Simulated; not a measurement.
**Bi2Pd (100): surface energy and levels**

The task, for Bi2Pd: find the bulk's equilibrium cell, then compute energy, relaxation and work function or band edges of the (100) face.

Computed with an electronic-structure code (DFT PBE, scalar-relativistic, plane waves, PAW, unless a step's input says otherwise).

## Step 1: The structure to begin with

Symmetry: C2/m, No. 12, monoclinic system. Conventional cell: a = 12.740 Å, b = 4.250 Å, c = 5.665 Å, α = 90.00°, β = 102.58°, γ = 90.00°. Bi (site symmetry m) is surrounded by 4 Pd at 2.77 to 3.15 Å. Bi (site symmetry m) is surrounded by 3 Pd at 2.84 to 2.95 Å. Pd (site symmetry m) has 7 Bi at 2.77 to 3.15 Å and 2 Pd at 2.92 Å as nearest neighbours.

Coordinates:

```cif
data_structure
_symmetry_space_group_name_H-M 'P 1'
_symmetry_Int_Tables_number 1
_cell_length_a 6.7151
_cell_length_b 6.7151
_cell_length_c 5.6650
_cell_angle_alpha 101.924
_cell_angle_beta 101.924
_cell_angle_gamma 36.897
_cell_volume 149.68
loop_
_atom_site_label
_atom_site_type_symbol
_atom_site_fract_x
_atom_site_fract_y
_atom_site_fract_z
_atom_site_occupancy
Bi1 Bi 0.15600 0.15600 0.32100 1
Bi2 Bi 0.84400 0.84400 0.67900 1
Bi3 Bi 0.57600 0.57600 0.79600 1
Bi4 Bi 0.42400 0.42400 0.20400 1
Pd1 Pd 0.22600 0.22600 0.82000 1
Pd2 Pd 0.77400 0.77400 0.18000 1
```

The structure comes from the Crystallography Open Database.

## Step 2: Quick check of gap, pressure and forces

Contents of input.yaml:

```yaml
crystal:
  lattice:
    - [6.3700006739, -2.1250002248, 0.0]
    - [6.3700006739, 2.1250002248, 0.0]
    - [-1.2338501305, 0.0, 5.5290005849]
  atoms:
    - { symbol: Bi, position: [0.156, 0.156, 0.321] }
    - { symbol: Bi, position: [0.844, 0.844, 0.679] }
    - { symbol: Bi, position: [0.576, 0.576, 0.796] }
    - { symbol: Bi, position: [0.424, 0.424, 0.204] }
    - { symbol: Pd, position: [0.226, 0.226, 0.82] }
    - { symbol: Pd, position: [0.774, 0.774, 0.18] }
basis:
  ecutwfc: 420
kpoints:
  mp_grid: { grid: [4, 4, 4] }
hamiltonian:
  xc: pbe
scf:
  occupations: { method: gaussian, width: 0.1 }
output:
  forces: true
  stress: true
  eigenvalues: true
```

Command:

```sh
dft run input.yaml --threads 4 --pin off --max-ram 10240MiB --backend cpu --events-out ev --progress --plain --runs-dir out
```

What it wrote, shortened:

```text
Warning: RAYON_NUM_THREADS=4 ignored (pool sized by the plan → 4); use --threads N
[...]
Pseudopotentials: kind: paw
Pseudopotential: Bi, paw, valence charge 15, recommended cutoff 420 eV (normal), Bi.paw
Pseudopotential: Pd, paw, valence charge 18, recommended cutoff 420 eV (normal), Pd.paw
Functional definition: PBE
[...]
Crystal: 6 atoms, lattice volume = 149.684 Å³
Basis set: ecut = 420 eV, 2919 PW (Γ), exchange–correlation on 90×90×80 points (8 copies of the dense FFT grid, shifted against one another)
Bands: 58, of which v1, the nominal top of the filled ones, is band 48 counted from 1 (47 counted from 0)
Symmetry: 4 space group operations
Space group: C2/m (ITA 12), of the structure as read, at distance tolerance 5.3e-5 Å
[...]
SCF converged after 7 iterations
Free energy (F): -63533.242583 eV
[...]
E sigma→0 (E₀):  -63533.237866 eV
Entropy (-TS):   -0.009433 eV (-1.572 meV/atom)
Fermi energy:    13.872744 eV
[...]
--- Forces (eV/Å), atoms counted from 1 ---
  atom   1  Bi    -0.26141602     0.00000000    -0.18794139
  atom   2  Bi     0.26141602     0.00000000     0.18794139
  atom   3  Bi    -0.38136431     0.00000000    -0.10844202
  atom   4  Bi     0.38136431     0.00000000     0.10844202
  atom   5  Pd    -0.11696287     0.00000000     0.39446435
  atom   6  Pd     0.11696287     0.00000000    -0.39446435
[...]
--- Stress (GPa, compression-positive) ---
        3.652731       0.000000      -0.057653
        0.000000       4.147405       0.000000
       -0.057653       0.000000       5.030233
  P = ⅓ Tr σ = 4.2768 GPa (42.768 kbar)
--- Band table (eV; the first three rows and the last of 24) ---
[...]
```

It took 2.7 s on 4 threads of Arm Neoverse V2, shared host; peak memory 0.6 GiB.

Read-out: pressure 4.3 GPa, largest force 0.41 eV/Å, gap on this mesh none (metal). The gap decides the next run's mesh: 10×10×6 points.

## Step 3: The relaxation

Edit input.yaml of step 2 so:

```diff
@@ -15,3 +15,3 @@
 kpoints:
-  mp_grid: { grid: [4, 4, 4] }
+  mp_grid: { grid: [10, 10, 6] }
 hamiltonian:
@@ -24 +24,6 @@
   eigenvalues: true
+relax:
+  adjacent_minimum: "off"
+  f_tol: 0.005
+  max_steps: 80
+  cell: { stress_tol: 0.05 }
```

Command:

```sh
dft run input.yaml --threads 4 --pin off --max-ram 10240MiB --backend cpu --events-out ev --progress --plain --runs-dir out
```

What it wrote:

```text
Warning: RAYON_NUM_THREADS=4 ignored (pool sized by the plan → 4); use --threads N
Engine: dft, aarch64-unknown-linux-gnu
[... 4 set-up lines as earlier in the session ...]
  parameter kappa = 0.804
  parameter beta = 0.06672455060314922
  exchange = pbe_x(kappa = kappa, mu = beta*pi^2/3)
  correlation = pbe_c(beta = beta)
Crystal: 6 atoms, lattice volume = 149.684 Å³
Basis set: ecut = 420 eV, 2919 PW (Γ), exchange–correlation on 90×90×80 points (8 copies of the dense FFT grid, shifted against one another)
Bands: 58, of which v1, the nominal top of the filled ones, is band 48 counted from 1 (47 counted from 0)
[... 2 set-up lines as earlier in the session ...]
k-points: 172 of 600
Non-local potential: Bi, projectors of the file, l = 0: 2, l = 1: 2, l = 2: 2, l = 3: 2
Non-local potential: Pd, projectors of the file, l = 0: 2, l = 1: 2, l = 2: 2, l = 3: 1
PAW form: soft (Blöchl's): semilocal exchange-correlation on the pseudo side does not see the compensation charge
PAW one-centre angular grid: Bi, 590 points (default); XC on 64 Gauss nodes
PAW one-centre angular grid: Pd, 590 points (default); XC on 64 Gauss nodes
Initial density: superposition of atomic densities (neutral atoms: chi_scale 0, normalization atom), corrected by the library's trained network
Initial wavefunctions: pseudopotential atomic-orbital guess
Functional: x = pbe(κ = 0.804, μ = 0.2195149727645171), c = pbe(β = 0.06672455060314922)
SCF iter   1: F=—  HF=-63533.205624 eV  |F-HF|=—  |Δ(HF+E_count)|=         —  Δρ=2.08e-3  dr2=8.80e-3  ethr=1.77e-3  ⟨swp⟩=7.6  Hψ=39296  notcnv=0  defer=78
preconditioner: auto → Kerker (q_TF=auto, 2.534 Å⁻¹)  [metal: Δε(μ)=0.012 eV  Ē_g=17.229 eV  σ=0.100 eV  W_gap=0.07  n_scr=38 (ndim 8)  ℏωp=27.1 eV  f_vac=0.001  D(μ)=2.69/eV (n_scr^D=12)]
SCF iter   2: F=—  HF=-63533.207551 eV  |F-HF|=—  |Δ(HF+E_count)|=   1.93e-3  Δρ=1.25e-3  dr2=3.46e-3  ethr=9.17e-6  ⟨swp⟩=2.2  Hψ=15323  notcnv=0  defer=92
SCF iter   3: F=—  HF=-63533.207710 eV  |F-HF|=—  |Δ(HF+E_count)|=   1.59e-4  Δρ=2.35e-4  dr2=2.59e-4  ethr=3.60e-6  ⟨swp⟩=2.1  Hψ=11407  notcnv=0  defer=92
SCF iter   4: F=—  HF=-63533.207667 eV  |F-HF|=—  |Δ(HF+E_count)|=   4.30e-5  Δρ=8.94e-5  dr2=3.70e-5  ethr=2.70e-7  ⟨swp⟩=2.2  Hψ=11826  notcnv=0  defer=92
SCF iter   5: F=—  HF=-63533.207658 eV  |F-HF|=—  |Δ(HF+E_count)|=   9.40e-6  Δρ=4.14e-5  dr2=5.75e-6  ethr=3.86e-8  ⟨swp⟩=2.0  Hψ=11427  notcnv=0  defer=92
SCF iter   6: F=—  HF=-63533.207657 eV  |F-HF|=—  |Δ(HF+E_count)|=   7.19e-7  Δρ=1.44e-5  dr2=9.42e-7  ethr=5.98e-9  ⟨swp⟩=2.0  Hψ=13358  notcnv=0  defer=92
SCF iter   7: F=-63533.207657 eV  HF=-63533.207657 eV  |F-HF|=4.18e-8  |Δ(HF+E_count)|=   9.77e-8  Δρ=5.42e-6  dr2=8.97e-8  ethr=1.04e-10  ⟨swp⟩=9.4  Hψ=48777  notcnv=0
SCF 1 converged in 7 iterations: F = -63533.207657 eV  dr2 = 8.97e-8
relax step   1: F+E_penalty+E_count = -63533.20765687 eV  Δ(F+E_penalty+E_count) = +0.000e0 eV  max|allowed force component| = 5.101e-1 eV/Å  Δτ_max = 0.0000 Å  P = +4.237 GPa  Ω = 149.684 Å³  (7 SCF iters, dr2 threshold 1.00e-7 eV, accepted)
Crystal: 6 atoms, lattice volume = 166.375 Å³
Basis set: ecut = 420 eV, 3263 PW (Γ), exchange–correlation on 90×90×80 points (8 copies of the dense FFT grid, shifted against one another)
Initial density: handed on by an earlier stage of this run
Initial wavefunctions: those handed on with the density
iter 1 solved again at ethr=7.67e-4 eV; its pass at ethr=3.10e-3 eV (dr2=7.36e-1 eV) is discarded
SCF iter   1: F=—  HF=-63533.335816 eV  |F-HF|=—  |Δ(HF+E_count)|=         —  Δρ=1.42e-2  dr2=7.19e-1  ethr=7.67e-4  ⟨swp⟩=1.3  Hψ=53061  notcnv=0
preconditioner: auto → Kerker (q_TF=auto, 2.489 Å⁻¹)  [metal: Δε(μ)=0.015 eV  Ē_g=16.780 eV  σ=0.100 eV  W_gap=0.09  n_scr=42 (ndim 8)  ℏωp=25.7 eV  f_vac=0.006  D(μ)=2.70/eV (n_scr^D=12)]
SCF iter   2: F=—  HF=-63533.257785 eV  |F-HF|=—  |Δ(HF+E_count)|=   7.80e-2  Δρ=6.90e-3  dr2=2.06e-1  ethr=7.49e-4  ⟨swp⟩=1.8  Hψ=10382  notcnv=0
SCF iter   3: F=—  HF=-63533.226149 eV  |F-HF|=—  |Δ(HF+E_count)|=   3.16e-2  Δρ=1.45e-3  dr2=1.52e-2  ethr=2.14e-4  ⟨swp⟩=1.2  Hψ=10041  notcnv=0
SCF iter   4: F=—  HF=-63533.224497 eV  |F-HF|=—  |Δ(HF+E_count)|=   1.65e-3  Δρ=4.80e-4  dr2=7.58e-4  ethr=1.59e-5  ⟨swp⟩=1.8  Hψ=11926  notcnv=0  defer=2
SCF iter   5: F=—  HF=-63533.224368 eV  |F-HF|=—  |Δ(HF+E_count)|=   1.29e-4  Δρ=1.68e-4  dr2=1.33e-4  ethr=7.90e-7  ⟨swp⟩=2.0  Hψ=12432  notcnv=0  defer=2
SCF iter   6: F=—  HF=-63533.224371 eV  |F-HF|=—  |Δ(HF+E_count)|=   3.36e-6  Δρ=6.68e-5  dr2=1.16e-5  ethr=1.38e-7  ⟨swp⟩=2.0  Hψ=11740  notcnv=0  defer=2
SCF iter   7: F=—  HF=-63533.224370 eV  |F-HF|=—  |Δ(HF+E_count)|=   8.69e-7  Δρ=1.68e-5  dr2=1.38e-6  ethr=1.21e-8  ⟨swp⟩=2.0  Hψ=12025  notcnv=0  defer=2
SCF iter   8: F=-63533.224370 eV  HF=-63533.224370 eV  |F-HF|=1.74e-7  |Δ(HF+E_count)|=   1.13e-8  Δρ=9.42e-6  dr2=2.67e-7  ethr=6.25e-10  ⟨swp⟩=10.0  Hψ=45062  notcnv=0
SCF 2 converged in 8 iterations: F = -63533.224370 eV  dr2 = 2.67e-7
relax step   2: F+E_penalty+E_count = -63533.22437008 eV  Δ(F+E_penalty+E_count) = -1.671e-2 eV  max|allowed force component| = 2.904e-1 eV/Å  Δτ_max = 0.0685 Å  P = -3.629 GPa  Ω = 166.375 Å³  energy of the carried Pulay correction = -4.612e-3 eV  (8 SCF iters, dr2 threshold 6.00e-7 eV, accepted)
Crystal: 6 atoms, lattice volume = 158.417 Å³
Basis set: ecut = 420 eV, 3111 PW (Γ), exchange–correlation on 90×90×80 points (8 copies of the dense FFT grid, shifted against one another)
iter 1 solved again at ethr=1.53e-4 eV; its pass at ethr=3.10e-3 eV (dr2=1.47e-1 eV) is discarded
SCF iter   1: F=—  HF=-63533.351748 eV  |F-HF|=—  |Δ(HF+E_count)|=         —  Δρ=6.29e-3  dr2=1.48e-1  ethr=1.53e-4  ⟨swp⟩=1.4  Hψ=44708  notcnv=0
preconditioner: auto → Kerker (q_TF=auto, 2.510 Å⁻¹)  [metal: Δε(μ)=0.013 eV  Ē_g=16.965 eV  σ=0.100 eV  W_gap=0.07  n_scr=38 (ndim 8)  ℏωp=26.4 eV  f_vac=0.002  D(μ)=2.69/eV (n_scr^D=12)]
SCF iter   2: F=—  HF=-63533.337765 eV  |F-HF|=—  |Δ(HF+E_count)|=   1.40e-2  Δρ=3.01e-3  dr2=4.35e-2  ethr=1.53e-4  ⟨swp⟩=1.0  Hψ=9976  notcnv=0
SCF iter   3: F=—  HF=-63533.331882 eV  |F-HF|=—  |Δ(HF+E_count)|=   5.88e-3  Δρ=6.73e-4  dr2=3.35e-3  ethr=4.53e-5  ⟨swp⟩=1.1  Hψ=10001  notcnv=0
SCF iter   4: F=—  HF=-63533.331520 eV  |F-HF|=—  |Δ(HF+E_count)|=   3.62e-4  Δρ=1.93e-4  dr2=9.72e-5  ethr=3.49e-6  ⟨swp⟩=2.0  Hψ=12066  notcnv=0
SCF iter   5: F=—  HF=-63533.331522 eV  |F-HF|=—  |Δ(HF+E_count)|=   2.14e-6  Δρ=6.17e-5  dr2=1.76e-5  ethr=1.01e-7  ⟨swp⟩=2.0  Hψ=12727  notcnv=0
SCF iter   6: F=—  HF=-63533.331520 eV  |F-HF|=—  |Δ(HF+E_count)|=   1.80e-6  Δρ=2.22e-5  dr2=1.29e-6  ethr=1.83e-8  ⟨swp⟩=2.0  Hψ=11100  notcnv=0
SCF iter   7: F=-63533.331520 eV  HF=-63533.331520 eV  |F-HF|=3.67e-8  |Δ(HF+E_count)|=   3.49e-8  Δρ=6.56e-6  dr2=1.62e-7  ethr=6.25e-10  ⟨swp⟩=7.4  Hψ=41185  notcnv=0
SCF 3 converged in 7 iterations: F = -63533.331520 eV  dr2 = 1.62e-7
relax step   3: F+E_penalty+E_count = -63533.33151982 eV  Δ(F+E_penalty+E_count) = -1.071e-1 eV  max|allowed force component| = 6.638e-2 eV/Å  Δτ_max = 0.0186 Å  P = -0.580 GPa  Ω = 158.417 Å³  energy of the carried Pulay correction = -2.475e-3 eV  (7 SCF iters, dr2 threshold 6.00e-7 eV, accepted)
[... 11 lines left out ...]
relax step   4: F+E_penalty+E_count = -63533.33659462 eV  Δ(F+E_penalty+E_count) = -5.075e-3 eV  max|allowed force component| = 1.982e-2 eV/Å  Δτ_max = 0.0310 Å  P = -0.014 GPa  Ω = 157.278 Å³  energy of the carried Pulay correction = -2.160e-3 eV  (6 SCF iters, dr2 threshold 6.00e-7 eV, accepted)
[... 12 lines left out ...]
relax step   5: F+E_penalty+E_count = -63533.33734596 eV  Δ(F+E_penalty+E_count) = -7.513e-4 eV  max|allowed force component| = 7.836e-3 eV/Å  Δτ_max = 0.0076 Å  P = -0.018 GPa  Ω = 157.262 Å³  energy of the carried Pulay correction = -2.156e-3 eV  (6 SCF iters, dr2 threshold 7.76e-8 eV, accepted)
[... 12 lines left out ...]
relax step   6: F+E_penalty+E_count = -63533.33738445 eV  Δ(F+E_penalty+E_count) = -3.849e-5 eV  max|allowed force component| = 1.539e-3 eV/Å  Δτ_max = 0.0019 Å  P = -0.000 GPa  Ω = 157.283 Å³  energy of the carried Pulay correction = -2.161e-3 eV  (6 SCF iters, dr2 threshold 3.84e-9 eV, accepted)
Basis set: ecut = 420 eV, 3095 PW (Γ), exchange–correlation on 96×96×80 points (8 copies of the dense FFT grid, shifted against one another)
Initial wavefunctions: pseudopotential atomic-orbital guess (no wavefunctions were taken with the density)
iter 1 solved again at ethr=1.22e-7 eV; its pass at ethr=3.10e-3 eV (dr2=1.17e-4 eV) is discarded
SCF iter   1: F=—  HF=-63533.337894 eV  |F-HF|=—  |Δ(HF+E_count)|=         —  Δρ=3.45e-4  dr2=5.37e-6  ethr=1.22e-7  ⟨swp⟩=4.3  Hψ=70747  notcnv=0
SCF iter   2: F=—  HF=-63533.338871 eV  |F-HF|=—  |Δ(HF+E_count)|=   9.77e-4  Δρ=1.75e-4  dr2=1.38e-6  ethr=5.59e-9  ⟨swp⟩=2.0  Hψ=12701  notcnv=0
SCF iter   3: F=—  HF=-63533.339244 eV  |F-HF|=—  |Δ(HF+E_count)|=   3.73e-4  Δρ=6.95e-6  dr2=7.17e-9  ethr=1.43e-9  ⟨swp⟩=2.0  Hψ=12633  notcnv=0
SCF iter   4: F=—  HF=-63533.339245 eV  |F-HF|=—  |Δ(HF+E_count)|=   4.54e-7  Δρ=8.22e-7  dr2=7.66e-10  ethr=7.47e-12  ⟨swp⟩=2.0  Hψ=17905  notcnv=0
SCF iter   5: F=—  HF=-63533.339245 eV  |F-HF|=—  |Δ(HF+E_count)|=  7.93e-10  Δρ=2.93e-7  dr2=1.72e-10  ethr=1.00e-12  ⟨swp⟩=1.1  Hψ=9992  notcnv=0
SCF iter   6: F=-63533.339245 eV  HF=-63533.339245 eV  |F-HF|=1.46e-11  |Δ(HF+E_count)|=  3.78e-10  Δρ=8.24e-8  dr2=2.11e-11  ethr=1.00e-12  ⟨swp⟩=6.0  Hψ=34525  notcnv=0
SCF 7 converged in 6 iterations: F = -63533.339245 eV  dr2 = 2.11e-11
relax step   7: F+E_penalty+E_count = -63533.33924455 eV  Δ(F+E_penalty+E_count) = -1.860e-3 eV  max|allowed force component| = 1.403e-3 eV/Å  Δτ_max = 0.0000 Å  P = -0.012 GPa  Ω = 157.283 Å³  stress off target by 1.67e-2 GPa  SCF on the basis re-selected at this cell (its energy is not comparable with the rows above)  (6 SCF iters)
basis re-selected at this cell: Δ(F+E_penalty+E_count) = -1.860e-3 eV, ΔP = -0.012 GPa vs the last step (what re-selecting the basis moved, of the pressure what is left beyond the Pulay correction that the steps carried, after the strain that the cell walked since its last selection, with what the two solves' SCF thresholds leave and, on support functions, any second-order correction that the steps lacked; it is no measure of the basis error at this ecutwfc). The dense FFT grid was sized anew with the basis: this SCF ran on 48×48×40 points, the steps before it on 45×45×40, so part of this shift can come from that change (see relax.cell in the input reference). This SCF's stress stands 1.67e-2 GPa from its target on what of the cell is left free (relax.cell.stress_tol is 5.00e-2 GPa) and its largest allowed force component is 1.40e-3 eV/Å (relax.f_tol is 5.00e-3 eV/Å): within both
SCF converged after 6 iterations
Free energy (F): -63533.339245 eV
Harris-Foulkes:  -63533.339245 eV  (|F-HF|=1.46e-11)
Internal energy: -63533.326596 eV  (E = F + TS)
E sigma→0 (E₀):  -63533.332920 eV
Entropy (-TS):   -0.012649 eV (-2.108 meV/atom)
Fermi energy:    12.890217 eV
--- Per-component energies (eV) ---
  E_band       = -792.584077
  E_kinetic    = 2238.118746
  E_local      = -11641.857783  (includes V_loc(G=0)·N_el)
  E_nonlocal   = 2675.620256
  E_hartree    = 4371.703199
  E_xc         = -942.924013
  E_vxc        = -1000.895513  (∫ρ·V_xc dr)
  E_paw        = -50155.481710  (= ΣΔE_a)
  E_vpaw       = -1806.974720  (= ΣTr[D̂ρ^β])
  E_aug_tail   = -0.001358  (compensation charges beyond the density's cutoff)
  E_ewald      = -10078.503933
  E_smearing   = -0.012649  (= −TS)
  E_closure    = 0.000000  (closes the sum)
  Σ components = -63533.339245   (vs F -63533.339245, Δ=0.00e0)
--- Forces (eV/Å), atoms counted from 1 ---
  atom   1  Bi    -0.00044959     0.00000000    -0.00137731
  atom   2  Bi     0.00044959    -0.00000000     0.00137731
  atom   3  Bi     0.00080874    -0.00000000     0.00021091
  atom   4  Bi    -0.00080874     0.00000000    -0.00021091
  atom   5  Pd     0.00094681     0.00000000     0.00140324
  atom   6  Pd    -0.00094681    -0.00000000    -0.00140324
  max |Σ_I F_I| component: 0.00e0 eV/Å
--- Stress (GPa, compression-positive) ---
       -0.016666      -0.000000       0.000363
       -0.000000      -0.011602       0.000000
        0.000363       0.000000      -0.008258
  P = ⅓ Tr σ = -0.0122 GPa (-0.122 kbar)
--- Band table (eV; the first three rows and the last of 172) ---
  k-point 0: bands = ["-71.5945", "-71.5848", "-37.4025", "-37.3615", "-37.3331", "-37.3256", "-37.3086", "-37.3067", "-10.0390", "-10.0105", "-9.9960", "-9.9950", "-9.9940", "-9.9800", "-9.9718", "-9.9708", "-9.9505", "-9.9484", "-9.9323", "-9.8955", "-9.8894", "-9.8607", "-9.8513", "-9.8488", "-9.8431", "-9.8362", "-9.8284", "-9.8219", "0.0490", "2.4986", "2.7136", "2.7334", "7.9890", "8.4903", "8.5588", "8.7668", "9.0921", "9.1206", "9.8561", "10.3161", "10.4467", "10.5556", "10.7425", "10.7731", "11.0941", "11.6600", "12.7406", "13.0466", "13.2300", "15.1973", "15.3145", "15.5702", "16.0130", "16.3273", "16.8044", "17.1753", "17.6783", "19.1951"]
  k-point 1: bands = ["-71.5945", "-71.5848", "-37.4025", "-37.3615", "-37.3331", "-37.3256", "-37.3086", "-37.3067", "-10.0385", "-10.0116", "-9.9992", "-9.9939", "-9.9912", "-9.9764", "-9.9712", "-9.9707", "-9.9511", "-9.9496", "-9.9333", "-9.9018", "-9.8832", "-9.8649", "-9.8547", "-9.8446", "-9.8425", "-9.8324", "-9.8310", "-9.8210", "0.1675", "2.2243", "2.6221", "2.9165", "7.7196", "8.1616", "8.7541", "9.1543", "9.1767", "9.2477", "9.8130", "10.3218", "10.4677", "10.5796", "10.6258", "10.6787", "11.0246", "11.9631", "12.6389", "13.3445", "13.6316", "14.8346", "14.9812", "15.4263", "15.4532", "16.1311", "16.8258", "17.6491", "18.0265", "19.3114"]
  k-point 2: bands = ["-71.5945", "-71.5848", "-37.4025", "-37.3614", "-37.3331", "-37.3257", "-37.3086", "-37.3068", "-10.0371", "-10.0129", "-10.0026", "-9.9927", "-9.9855", "-9.9730", "-9.9719", "-9.9679", "-9.9563", "-9.9495", "-9.9325", "-9.9158", "-9.8708", "-9.8691", "-9.8512", "-9.8462", "-9.8415", "-9.8363", "-9.8288", "-9.8196", "0.5115", "1.6755", "2.4975", "3.1385", "7.4822", "8.0619", "8.7547", "8.7994", "9.2307", "9.7887", "9.8858", "10.2410", "10.3464", "10.4440", "10.6475", "10.8705", "11.4341", "12.5467", "12.8971", "13.6746", "13.9557", "14.1848", "14.5198", "14.8949", "14.9156", "16.0389", "16.4070", "18.1240", "18.8464", "19.3481"]
  k-point 171: bands = ["-71.5945", "-71.5848", "-37.4025", "-37.3614", "-37.3331", "-37.3258", "-37.3085", "-37.3068", "-10.0418", "-10.0089", "-10.0040", "-9.9959", "-9.9925", "-9.9727", "-9.9684", "-9.9661", "-9.9656", "-9.9442", "-9.9361", "-9.9099", "-9.8598", "-9.8591", "-9.8555", "-9.8538", "-9.8422", "-9.8384", "-9.8319", "-9.8124", "1.1557", "1.7785", "1.9263", "2.3065", "8.2697", "8.5680", "8.9032", "9.2184", "9.3286", "9.7875", "9.9426", "10.0594", "10.1804", "10.3688", "10.8102", "10.9700", "11.5257", "11.7584", "12.0312", "13.1549", "13.4600", "14.7643", "15.2605", "15.3245", "15.9611", "16.1565", "17.6083", "17.7117", "18.3743", "18.4837"]
--- Relaxed structure (6 steps of the walk, 6 accepted, 1 SCFs on fresh bases) ---
  F+E_penalty+E_count = -63533.33924455 eV   max|allowed force component| = 1.403e-3 eV/Å   (the final SCF, on the basis selected at the relaxed cell)
  cell:  # Å, volume = 157.2826 Å³
    - [6.45939026963615, -2.1708107727187462, -0.03559392535867331]
    - [6.45939026963615, 2.1708107727187462, -0.03559392535867331]
    - [-1.2820592617406983, 0.0, 5.615440524573269]
  atoms:
    - { symbol: Bi, position: [0.15920587620104593, 0.15920587620104593, 0.3158953887127389] }
    - { symbol: Bi, position: [0.840794123798954, 0.840794123798954, 0.6841046112872612] }
    - { symbol: Bi, position: [0.573649393004365, 0.573649393004365, 0.794203138697214] }
    - { symbol: Bi, position: [0.4263506069956349, 0.4263506069956349, 0.20579686130278593] }
    - { symbol: Pd, position: [0.22351544030870735, 0.22351544030870735, 0.8320875297677436] }
    - { symbol: Pd, position: [0.7764845596912924, 0.7764845596912924, 0.16791247023225628] }
```

Wall time 2.4 min (4 threads of Arm Neoverse V2, shared host); peak memory 1.3 GiB.

Relaxation path:

| step | energy from step 1 (eV/cell) | largest force component (eV/Å) | pressure (GPa) | volume (Å³) |
| --- | --- | --- | --- | --- |
| 1 | 0.0000 | 0.5101 | 4.24 | 149.68 |
| 2 | -0.0167 | 0.2904 | -3.63 | 166.37 |
| 3 | -0.1239 | 0.0664 | -0.58 | 158.42 |
| 4 | -0.1289 | 0.0198 | -0.01 | 157.28 |
| 5 | -0.1297 | 0.0078 | -0.02 | 157.26 |
| 6 | -0.1297 | 0.0015 | 0.00 | 157.28 |
| 7 | -0.1316 | 0.0014 | -0.01 | 157.28 |

Step 1 is the start. Step 7 repeats the geometry before it on a plane-wave basis chosen anew for that cell, so its energy need not be comparable with the rows above.

Lengths and angles in the start's conventional setting:

|  | before | after | change |
| --- | --- | --- | --- |
| a (Å) | 12.740 | 12.919 | +1.4 % |
| b (Å) | 4.250 | 4.342 | +2.2 % |
| c (Å) | 5.665 | 5.760 | +1.7 % |
| β (°) | 102.58 | 103.18 | +0.6 % |
| volume (Å³/atom) | 24.95 | 26.21 | +5.1 % |
| shortest distance (Å) | 2.773 | 2.884 | +4.0 % |
| space group (0.01 Å) | C2/m | C2/m | same |

Forces and stress were held to the start's 4 operations: a distortion of lower symmetry was not tested.

[end of part 1 of 3]
